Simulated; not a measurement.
# Li: from a guess to a relaxed structure, part 2 of 4

Aim: relax a trial structure of Li and see where it ends, then test the end with a random kick.

DFT PBE, scalar-relativistic, plane waves, PAW. The steps go on from the part before.

## 3. Full relaxation

Contents of input.yaml:

```yaml
crystal:
  lattice:
    - [3.31496611, -1.86788246, 0.0]
    - [3.31496611, 1.86788246, 0.0]
    - [-0.13741141, 0.0, 4.62188811]
  atoms:
    - { symbol: Li, position: [0.317687, 0.317687, 0.68403202] }
    - { symbol: Li, position: [0.682313, 0.682313, 0.31596798] }
    - { symbol: Li, position: [0.0, 0.0, 0.0] }
basis:
  ecutwfc: 420
kpoints:
  mp_grid: { grid: [14, 14, 10] }
hamiltonian:
  xc: pbe
scf:
  occupations: { method: gaussian, width: 0.1 }
output:
  forces: true
  stress: true
  eigenvalues: true
  write_density: true
  write_potential: true
  elf: true
  volumetric_format: npy
relax:
  adjacent_minimum: "off"
  f_tol: 0.01
  max_steps: 80
  cell: { stress_tol: 0.05 }
```

The run is started by

```
dft run input.yaml --threads 1 --pin off --max-ram 2560MiB --backend cpu --events-out ev --progress --plain --runs-dir out
```

Log:

```text
Warning: RAYON_NUM_THREADS=1 ignored (pool sized by the plan → 1); use --threads N
Engine: dft, aarch64-unknown-linux-gnu
Pseudopotentials: kind: paw
Pseudopotential: Li, paw, valence charge 3, recommended cutoff 420 eV (normal), Li.paw
Functional definition: PBE
  parameter kappa = 0.804
  parameter beta = 0.06672455060314922
  exchange = pbe_x(kappa = kappa, mu = beta*pi^2/3)
  correlation = pbe_c(beta = beta)
Crystal: 3 atoms, lattice volume = 57.237 Å³
Basis set: ecut = 420 eV, 1123 PW (Γ), exchange–correlation on 54×54×64 points (8 copies of the dense FFT grid, shifted against one another)
Bands: 9, of which v1, the nominal top of the filled ones, is band 5 counted from 1 (4 counted from 0)
Symmetry: 4 space group operations
Space group: C2/m (ITA 12), of the structure as read, at distance tolerance 3.9e-5 Å
k-points: 534 of 1960
Non-local potential: Li, projectors of the file, l = 0: 3, l = 1: 2, l = 2: 1
PAW form: soft (Blöchl's): semilocal exchange-correlation on the pseudo side does not see the compensation charge
PAW one-centre angular grid: Li, 110 points (default); XC on 64 Gauss nodes
Initial density: superposition of atomic densities (neutral atoms: chi_scale 0, normalization atom), corrected by the library's trained network
Initial wavefunctions: pseudopotential atomic-orbital guess
Functional: x = pbe(κ = 0.804, μ = 0.2195149727645171), c = pbe(β = 0.06672455060314922)
SCF iter   1: F=—  HF=-613.652003 eV  |F-HF|=—  |Δ(HF+E_count)|=         —  Δρ=6.52e-4  dr2=3.29e-4  ethr=1.77e-3  ⟨swp⟩=4.0  Hψ=27894  notcnv=0
preconditioner: auto → none  [metal: Δε(μ)=0.013 eV  Ē_g=5.094 eV  σ=0.100 eV  W_gap=0.07  n_scr=8 (ndim 8)  ℏωp=8.5 eV  f_vac=0.000  D(μ)=1.21/eV (n_scr^D=8)  sad-step TF]
SCF iter   2: F=—  HF=-613.651912 eV  |F-HF|=—  |Δ(HF+E_count)|=   9.14e-5  Δρ=4.21e-4  dr2=1.54e-4  ethr=3.66e-6  ⟨swp⟩=1.4  Hψ=9383  notcnv=0
SCF iter   3: F=—  HF=-613.651929 eV  |F-HF|=—  |Δ(HF+E_count)|=   1.65e-5  Δρ=4.64e-5  dr2=8.68e-7  ethr=1.71e-6  ⟨swp⟩=1.9  Hψ=5354  notcnv=0
SCF iter   4: F=—  HF=-613.651913 eV  |F-HF|=—  |Δ(HF+E_count)|=   1.57e-5  Δρ=1.23e-5  dr2=2.72e-7  ethr=9.64e-9  ⟨swp⟩=2.0  Hψ=7101  notcnv=0
iter 5 did not close the SCF: its close was put off for the readings that it lacked (scf_convergence_deferred on its scf_iter line)
SCF iter   5: F=-613.651913 eV  HF=-613.651913 eV  |F-HF|=2.11e-9  |Δ(HF+E_count)|=   1.08e-7  Δρ=1.83e-6  dr2=1.40e-9  ethr=3.02e-9  ⟨swp⟩=1.8  Hψ=5252  notcnv=0
SCF iter   6: F=-613.651913 eV  HF=-613.651913 eV  |F-HF|=6.37e-11  |Δ(HF+E_count)|=   1.55e-9  Δρ=5.61e-7  dr2=9.31e-11  ethr=1.55e-11  ⟨swp⟩=3.7  Hψ=20471  notcnv=0
SCF 1 converged in 6 iterations: F = -613.651913 eV  dr2 = 9.31e-11
relax step   1: F+E_penalty+E_count = -613.65191281 eV  Δ(F+E_penalty+E_count) = +0.000e0 eV  max|allowed force component| = 1.823e-1 eV/Å  Δτ_max = 0.0000 Å  P = +1.031 GPa  Ω = 57.237 Å³  (6 SCF iters, dr2 threshold 1.00e-7 eV, accepted)
Crystal: 3 atoms, lattice volume = 58.725 Å³
Basis set: ecut = 420 eV, 1143 PW (Γ), exchange–correlation on 54×54×64 points (8 copies of the dense FFT grid, shifted against one another)
Initial density: handed on by an earlier stage of this run
Initial wavefunctions: those handed on with the density
iter 1 solved again at ethr=2.47e-4 eV; its pass at ethr=3.10e-3 eV (dr2=2.22e-2 eV) is discarded
SCF iter   1: F=—  HF=-613.697183 eV  |F-HF|=—  |Δ(HF+E_count)|=         —  Δρ=3.04e-3  dr2=2.24e-2  ethr=2.47e-4  ⟨swp⟩=1.0  Hψ=42944  notcnv=0
preconditioner: auto → none  [metal: Δε(μ)=0.002 eV  Ē_g=5.020 eV  σ=0.100 eV  W_gap=0.01  n_scr=8 (ndim 8)  ℏωp=8.4 eV  f_vac=0.000  D(μ)=1.18/eV (n_scr^D=8)]
SCF iter   2: F=—  HF=-613.690418 eV  |F-HF|=—  |Δ(HF+E_count)|=   6.76e-3  Δρ=7.08e-4  dr2=3.51e-4  ethr=2.47e-4  ⟨swp⟩=1.5  Hψ=5209  notcnv=0
SCF iter   3: F=—  HF=-613.690388 eV  |F-HF|=—  |Δ(HF+E_count)|=   2.98e-5  Δρ=3.17e-4  dr2=6.69e-5  ethr=3.89e-6  ⟨swp⟩=1.1  Hψ=4897  notcnv=0
SCF iter   4: F=—  HF=-613.690362 eV  |F-HF|=—  |Δ(HF+E_count)|=   2.61e-5  Δρ=1.61e-5  dr2=2.12e-7  ethr=3.33e-9  ⟨swp⟩=7.4  Hψ=32039  notcnv=0
SCF iter   5: F=-613.690362 eV  HF=-613.690362 eV  |F-HF|=2.02e-9  |Δ(HF+E_count)|=   3.07e-8  Δρ=1.81e-6  dr2=4.16e-9  ethr=2.36e-9  ⟨swp⟩=5.0  Hψ=22003  notcnv=0
SCF 2 converged in 5 iterations: F = -613.690362 eV  dr2 = 4.16e-9
relax step   2: F+E_penalty+E_count = -613.69036209 eV  Δ(F+E_penalty+E_count) = -3.845e-2 eV  max|allowed force component| = 1.546e-1 eV/Å  Δτ_max = 0.1947 Å  P = +0.560 GPa  Ω = 58.725 Å³  energy of the carried Pulay correction = -1.048e-5 eV  (5 SCF iters, dr2 threshold 3.00e-7 eV, accepted)
Crystal: 3 atoms, lattice volume = 61.606 Å³
Basis set: ecut = 420 eV, 1199 PW (Γ), exchange–correlation on 54×54×64 points (8 copies of the dense FFT grid, shifted against one another)
iter 1 solved again at ethr=1.64e-5 eV; its pass at ethr=3.10e-3 eV (dr2=1.47e-3 eV) is discarded
SCF iter   1: F=—  HF=-613.707970 eV  |F-HF|=—  |Δ(HF+E_count)|=         —  Δρ=8.26e-4  dr2=1.48e-3  ethr=1.64e-5  ⟨swp⟩=1.0  Hψ=41145  notcnv=0
preconditioner: auto → none  [metal: Δε(μ)=0.006 eV  Ē_g=4.869 eV  σ=0.100 eV  W_gap=0.04  n_scr=8 (ndim 8)  ℏωp=8.2 eV  f_vac=0.000  D(μ)=1.14/eV (n_scr^D=2)]
SCF iter   2: F=—  HF=-613.707456 eV  |F-HF|=—  |Δ(HF+E_count)|=   5.14e-4  Δρ=2.59e-4  dr2=5.75e-5  ethr=1.64e-5  ⟨swp⟩=1.5  Hψ=5234  notcnv=0
SCF iter   3: F=—  HF=-613.707407 eV  |F-HF|=—  |Δ(HF+E_count)|=   4.92e-5  Δρ=1.06e-4  dr2=8.83e-6  ethr=6.39e-7  ⟨swp⟩=1.0  Hψ=4808  notcnv=0
SCF iter   4: F=-613.707402 eV  HF=-613.707402 eV  |F-HF|=4.62e-9  |Δ(HF+E_count)|=   5.55e-6  Δρ=6.59e-6  dr2=2.31e-8  ethr=3.33e-9  ⟨swp⟩=5.6  Hψ=24466  notcnv=0
SCF 3 converged in 4 iterations: F = -613.707402 eV  dr2 = 2.31e-8
relax step   3: F+E_penalty+E_count = -613.70740160 eV  Δ(F+E_penalty+E_count) = -1.704e-2 eV  max|allowed force component| = 3.026e-3 eV/Å  Δτ_max = 0.0606 Å  P = -0.093 GPa  Ω = 61.606 Å³  energy of the carried Pulay correction = -3.004e-5 eV  (4 SCF iters, dr2 threshold 3.00e-7 eV, accepted)
[... from here on, the SCF cycles and remarks between the steps are left out ...]
relax step   4: F+E_penalty+E_count = -613.72443795 eV  Δ(F+E_penalty+E_count) = -1.704e-2 eV  max|allowed force component| = 2.684e-2 eV/Å  Δτ_max = 0.0144 Å  P = -0.143 GPa  Ω = 61.789 Å³  energy of the carried Pulay correction = -3.125e-5 eV  (4 SCF iters, dr2 threshold 3.00e-7 eV, accepted)
relax step   5: F+E_penalty+E_count = -613.75408401 eV  Δ(F+E_penalty+E_count) = -2.965e-2 eV  max|allowed force component| = 3.036e-2 eV/Å  Δτ_max = 0.0030 Å  P = -0.123 GPa  Ω = 61.694 Å³  energy of the carried Pulay correction = -3.062e-5 eV  (3 SCF iters, dr2 threshold 3.00e-7 eV, accepted)
relax step   6: F+E_penalty+E_count = -613.80355218 eV  Δ(F+E_penalty+E_count) = -4.947e-2 eV  max|allowed force component| = 1.091e-2 eV/Å  Δτ_max = 0.0098 Å  P = +0.052 GPa  Ω = 60.610 Å³  energy of the carried Pulay correction = -2.338e-5 eV  (3 SCF iters, dr2 threshold 3.00e-7 eV, accepted)
relax step   7: F+E_penalty+E_count = -613.85976388 eV  Δ(F+E_penalty+E_count) = -5.621e-2 eV  max|allowed force component| = 1.878e-2 eV/Å  Δτ_max = 0.0088 Å  P = +0.309 GPa  Ω = 59.285 Å³  energy of the carried Pulay correction = -1.436e-5 eV  (3 SCF iters, dr2 threshold 3.00e-7 eV, accepted)
relax step   8: F+E_penalty+E_count = -613.91858955 eV  Δ(F+E_penalty+E_count) = -5.883e-2 eV  max|allowed force component| = 7.522e-3 eV/Å  Δτ_max = 0.0086 Å  P = +0.483 GPa  Ω = 58.516 Å³  energy of the carried Pulay correction = -9.023e-6 eV  (4 SCF iters, dr2 threshold 3.00e-7 eV, accepted)
relax step   9: F+E_penalty+E_count = -613.98348600 eV  Δ(F+E_penalty+E_count) = -6.490e-2 eV  max|allowed force component| = 4.867e-3 eV/Å  Δτ_max = 0.0008 Å  P = +0.668 GPa  Ω = 57.646 Å³  energy of the carried Pulay correction = -2.911e-6 eV  (3 SCF iters, dr2 threshold 3.00e-7 eV, accepted)
relax step  10: F+E_penalty+E_count = -614.02821327 eV  Δ(F+E_penalty+E_count) = -4.473e-2 eV  max|allowed force component| = 5.337e-3 eV/Å  Δτ_max = 0.0003 Å  P = +0.907 GPa  Ω = 56.673 Å³  energy of the carried Pulay correction = +4.045e-6 eV  (3 SCF iters, dr2 threshold 3.00e-7 eV, accepted)
relax step  11: F+E_penalty+E_count = -614.04225229 eV  Δ(F+E_penalty+E_count) = -1.404e-2 eV  max|allowed force component| = 4.786e-4 eV/Å  Δτ_max = 0.0016 Å  P = +0.486 GPa  Ω = 57.880 Å³  energy of the carried Pulay correction = -4.559e-6 eV  (4 SCF iters, dr2 threshold 3.00e-7 eV, accepted)
relax step  12: F+E_penalty+E_count = -614.04475576 eV  Δ(F+E_penalty+E_count) = -2.503e-3 eV  max|allowed force component| = 4.915e-4 eV/Å  Δτ_max = 0.0021 Å  P = +0.070 GPa  Ω = 59.280 Å³  energy of the carried Pulay correction = -1.432e-5 eV  (3 SCF iters, dr2 threshold 3.00e-7 eV, accepted)
relax step  13: F+E_penalty+E_count = -614.04481479 eV  Δ(F+E_penalty+E_count) = -5.903e-5 eV  max|allowed force component| = 1.404e-4 eV/Å  Δτ_max = 0.0008 Å  P = +0.002 GPa  Ω = 59.529 Å³  energy of the carried Pulay correction = -1.603e-5 eV  (3 SCF iters, dr2 threshold 1.58e-8 eV, accepted)
relax step  14: F+E_penalty+E_count = -614.05837096 eV  Δ(F+E_penalty+E_count) = -1.356e-2 eV  max|allowed force component| = 1.402e-4 eV/Å  Δτ_max = 0.0000 Å  P = +0.291 GPa  Ω = 59.529 Å³  stress off target by 4.79e-1 GPa  SCF on the basis re-selected at this cell (its energy is not comparable with the rows above)  (5 SCF iters)
relax step  15: F+E_penalty+E_count = -614.06055567 eV  Δ(F+E_penalty+E_count) = -2.185e-3 eV  max|allowed force component| = 1.251e-4 eV/Å  Δτ_max = 0.0005 Å  P = +0.097 GPa  Ω = 60.348 Å³  energy of the carried Pulay correction = -6.735e-6 eV  (3 SCF iters, dr2 threshold 3.00e-7 eV, accepted)
relax step  16: F+E_penalty+E_count = -614.06089185 eV  Δ(F+E_penalty+E_count) = -3.362e-4 eV  max|allowed force component| = 2.263e-5 eV/Å  Δτ_max = 0.0002 Å  P = +0.002 GPa  Ω = 60.746 Å³  energy of the carried Pulay correction = -1.013e-5 eV  (3 SCF iters, dr2 threshold 4.81e-8 eV, accepted)
relax step  17: F+E_penalty+E_count = -614.06093017 eV  Δ(F+E_penalty+E_count) = -3.831e-5 eV  max|allowed force component| = 9.542e-4 eV/Å  Δτ_max = 0.0004 Å  P = -0.020 GPa  Ω = 60.834 Å³  energy of the carried Pulay correction = -1.094e-5 eV  (4 SCF iters, accepted)
relax step  18: F+E_penalty+E_count = -614.06089173 eV  Δ(F+E_penalty+E_count) = +3.844e-5 eV  max|allowed force component| = 1.143e-2 eV/Å  Δτ_max = 0.0045 Å  P = -0.028 GPa  Ω = 60.863 Å³  energy of the carried Pulay correction = -1.123e-5 eV  (4 SCF iters, dr2 threshold 7.24e-9 eV, rejected (line search))
relax step  19: F+E_penalty+E_count = -614.06095525 eV  Δ(F+E_penalty+E_count) = -2.508e-5 eV  max|allowed force component| = 2.656e-3 eV/Å  Δτ_max = 0.0007 Å  P = -0.013 GPa  Ω = 60.801 Å³  energy of the carried Pulay correction = -1.067e-5 eV  (5 SCF iters, accepted)
relax step  20: F+E_penalty+E_count = -614.06098354 eV  Δ(F+E_penalty+E_count) = -2.829e-5 eV  max|allowed force component| = 2.847e-4 eV/Å  Δτ_max = 0.0010 Å  P = -0.001 GPa  Ω = 60.740 Å³  energy of the carried Pulay correction = -1.019e-5 eV  (5 SCF iters, accepted)
iter 1 solved again at ethr=1.60e-9 eV; its pass at ethr=3.10e-3 eV (dr2=1.44e-7 eV) is discarded
SCF iter   1: F=—  HF=-614.060958 eV  |F-HF|=—  |Δ(HF+E_count)|=         —  Δρ=1.02e-4  dr2=1.35e-7  ethr=1.60e-9  ⟨swp⟩=2.9  Hψ=42489  notcnv=0
SCF iter   2: F=—  HF=-614.060979 eV  |F-HF|=—  |Δ(HF+E_count)|=   2.17e-5  Δρ=5.10e-5  dr2=3.37e-8  ethr=1.50e-9  ⟨swp⟩=2.0  Hψ=7232  notcnv=0
SCF iter   3: F=—  HF=-614.060987 eV  |F-HF|=—  |Δ(HF+E_count)|=   8.01e-6  Δρ=5.78e-7  dr2=6.13e-11  ethr=3.75e-10  ⟨swp⟩=2.0  Hψ=7299  notcnv=0
SCF iter   4: F=-614.060987 eV  HF=-614.060987 eV  |F-HF|=3.87e-12  |Δ(HF+E_count)|=  5.51e-10  Δρ=6.22e-8  dr2=1.01e-12  ethr=1.00e-12  ⟨swp⟩=4.8  Hψ=15037  notcnv=0
SCF 21 converged in 4 iterations: F = -614.060987 eV  dr2 = 1.01e-12
relax step  21: F+E_penalty+E_count = -614.06098719 eV  Δ(F+E_penalty+E_count) = -3.646e-6 eV  max|allowed force component| = 2.854e-4 eV/Å  Δτ_max = 0.0000 Å  P = -0.002 GPa  Ω = 60.740 Å³  stress off target by 2.64e-3 GPa  SCF on the basis re-selected at this cell (its energy is not comparable with the rows above)  (4 SCF iters)
basis re-selected at this cell: Δ(F+E_penalty+E_count) = -3.646e-6 eV, ΔP = -0.001 GPa vs the last step (what re-selecting the basis moved, of the pressure what is left beyond the Pulay correction that the steps carried, after the strain that the cell walked since its last selection, with what the two solves' SCF thresholds leave and, on support functions, any second-order correction that the steps lacked; it is no measure of the basis error at this ecutwfc). This SCF's stress stands 2.64e-3 GPa from its target on what of the cell is left free (relax.cell.stress_tol is 5.00e-2 GPa) and its largest allowed force component is 2.85e-4 eV/Å (relax.f_tol is 1.00e-2 eV/Å): within both
SCF converged after 4 iterations
Free energy (F): -614.060987 eV
Harris-Foulkes:  -614.060987 eV  (|F-HF|=3.87e-12)
Internal energy: -614.054011 eV  (E = F + TS)
E sigma→0 (E₀):  -614.057499 eV
Entropy (-TS):   -0.006976 eV (-2.325 meV/atom)
Fermi energy:    1.027531 eV
--- Per-component energies (eV) ---
  E_band       = -273.908411
  E_kinetic    = 63.617330
  E_local      = -396.417110  (includes V_loc(G=0)·N_el)
  E_nonlocal   = -99.730709
  E_hartree    = 117.705811
  E_xc         = -30.207442
  E_vxc        = -38.885044  (∫ρ·V_xc dr)
  E_paw        = -63.034369  (= ΣΔE_a)
  E_vpaw       = -37.904538  (= ΣTr[D̂ρ^β])
  E_aug_tail   = 0.000042  (compensation charges beyond the density's cutoff)
  E_ewald      = -205.987564
  E_smearing   = -0.006976  (= −TS)
  E_closure    = 0.000000  (closes the sum)
  Σ components = -614.060987   (vs F -614.060987, Δ=0.00e0)
--- Forces (eV/Å), atoms counted from 1 ---
  atom   1  Li    -0.00028539     0.00000000     0.00018235
  atom   2  Li     0.00028539    -0.00000000    -0.00018235
  atom   3  Li     0.00000000     0.00000000    -0.00000000
  max |Σ_I F_I| component: 2.71e-20 eV/Å
--- Stress (GPa, compression-positive) ---
       -0.001328       0.000000      -0.000131
        0.000000      -0.000990       0.000000
       -0.000131       0.000000      -0.002625
  P = ⅓ Tr σ = -0.0016 GPa (-0.016 kbar)
--- Band table (eV; the first three rows and the last of 534) ---
  k-point 0: bands = ["-45.4881", "-45.4656", "-45.4655", "-2.5483", "3.2227", "3.2234", "3.6605", "3.6610", "7.2897"]
  k-point 1: bands = ["-45.4869", "-45.4664", "-45.4638", "-2.4239", "3.2347", "3.5218", "3.7185", "3.9275", "6.6411"]
  k-point 2: bands = ["-45.4837", "-45.4667", "-45.4614", "-2.0505", "3.5420", "4.1022", "4.1239", "4.5135", "5.2285"]
  k-point 533: bands = ["-45.4682", "-45.4649", "-45.4648", "1.5552", "1.6856", "1.6861", "4.6208", "5.7500", "5.7511"]
--- Relaxed structure (19 steps of the walk, 18 accepted, 2 SCFs on fresh bases) ---
  F+E_penalty+E_count = -614.06098719 eV   max|allowed force component| = 2.854e-4 eV/Å   (the final SCF, on the basis selected at the relaxed cell)
  cell:  # Å, volume = 60.7401 Å³
    - [4.343126218725329, -2.3284451412303246, 0.22732497842448396]
    - [4.343126218725329, 2.3284451412303246, 0.22732497842448424]
    - [0.13691709124685855, 3.5784120621258185e-16, 3.0103145870432075]
  atoms:
    - { symbol: Li, position: [0.3333494979371056, 0.3333494979371056, 0.6665712798030338] }
    - { symbol: Li, position: [0.6666505020628942, 0.6666505020628941, 0.333428720196966] }
    - { symbol: Li, position: [-2.7255235209767774e-21, -2.7255235209768004e-21, -1.1971234468774176e-34] }
```

Wall time 4.5 min (1 thread of Arm Neoverse V2, shared host); peak memory 0.59 GiB.

The steps of the relaxation:

```
step  energy from step 1 (eV/cell)  largest force component (eV/Å)  pressure (GPa)  volume (Å³)
   1                        0.0000                          0.1823            1.03        57.24
   2                       -0.0384                          0.1546            0.56        58.72
   3                       -0.0555                          0.0030           -0.09        61.61
   4                       -0.0725                          0.0268           -0.14        61.79
   5                       -0.1022                          0.0304           -0.12        61.69
   6                       -0.1516                          0.0109            0.05        60.61
   7                       -0.2079                          0.0188            0.31        59.29
   8                       -0.2667                          0.0075            0.48        58.52
   9                       -0.3316                          0.0049            0.67        57.65
  10                       -0.3763                          0.0053            0.91        56.67
  11                       -0.3903                          0.0005            0.49        57.88
  12                       -0.3928                          0.0005            0.07        59.28
  13                       -0.3929                          0.0001            0.00        59.53
  14                       -0.4065                          0.0001            0.29        59.53
  15                       -0.4086                          0.0001            0.10        60.35
  16                       -0.4090                          0.0000            0.00        60.75
  17                       -0.4090                          0.0010           -0.02        60.83
  18                       -0.4090                          0.0114           -0.03        60.86
  19                       -0.4090                          0.0027           -0.01        60.80
  20                       -0.4091                          0.0003            0.00        60.74
  21                       -0.4091                          0.0003            0.00        60.74
```

Step 1 is the start. Steps 14, 21 each repeat the geometry before them on a plane-wave basis chosen anew, so the energy can jump there without any move. Step 18 was tried and not accepted.

Lengths and angles in the start's conventional setting:

|  | before | after | change |
| --- | --- | --- | --- |
| a (Å) | 6.630 | 8.698 | +31.2 % |
| b (Å) | 3.736 | 4.657 | +24.7 % |
| c (Å) | 4.624 | 3.013 | -34.8 % |
| β (°) | 91.70 | 84.40 | -8.0 % |
| volume (Å³/atom) | 19.08 | 20.25 | +6.1 % |
| shortest distance (Å) | 2.599 | 2.969 | +14.3 % |
| space group (0.01 Å) | C2/m | C2/m | same |

Forces and stress were held to the start's 4 operations: a distortion of lower symmetry was not tested.

Density in a lattice plane of the grid's cell (edges 4.93 and 3.01 Å, at 0.333 of the third edge), which holds Li.

Values in e/Å³, 8 rows by 12 columns:
```
0.05 0.05 0.05 0.10 0.20 0.08 0.05 0.05 0.05 0.05 0.05 0.05
0.05 0.05 0.07 1.51 4.99 1.26 0.06 0.05 0.05 0.05 0.05 0.05
0.05 0.05 0.08 1.93 7.34 2.39 0.08 0.05 0.05 0.05 0.05 0.05
0.05 0.05 0.05 0.17 0.84 0.29 0.06 0.05 0.05 0.05 0.05 0.05
0.05 0.05 0.05 0.05 0.06 0.06 0.05 0.05 0.05 0.05 0.05 0.05
0.05 0.05 0.05 0.05 0.05 0.05 0.05 0.05 0.05 0.05 0.05 0.05
0.05 0.05 0.05 0.05 0.05 0.05 0.05 0.05 0.05 0.05 0.05 0.05
0.05 0.05 0.05 0.05 0.05 0.05 0.05 0.05 0.05 0.05 0.05 0.05
```
Columns run along the first of these edges and rows up along the second, over one cell in 12 and 8 even steps from the bottom left corner. Atoms in the plane (fractional): Li at (0.33, 0.67).

ELF in the same plane.

Ten even steps from '0' (0.02) to '9' (1.00):
```
655310000000245665555555
654100145310025666555556
653001699951014566666566
653001799972013566666666
654100499961013566656566
665300035410014566555556
665420000000135565555555
666653210012355665554555
666665544445566665554455
666666555556666665554555
666655433445666665554555
666532100023566665554555
```
Columns run along the first of these edges and rows up along the second, over one cell in 24 and 12 even steps from the bottom left corner. Atoms in the plane (fractional): Li at (0.33, 0.67).

Both are smooth fields of the valence electrons: close to the nuclei they are not physical.

Maxima of ELF outside the ion cores: 0.68 between the atoms, 1.8 Å from Li.

(Continued in part 3 of 4.)
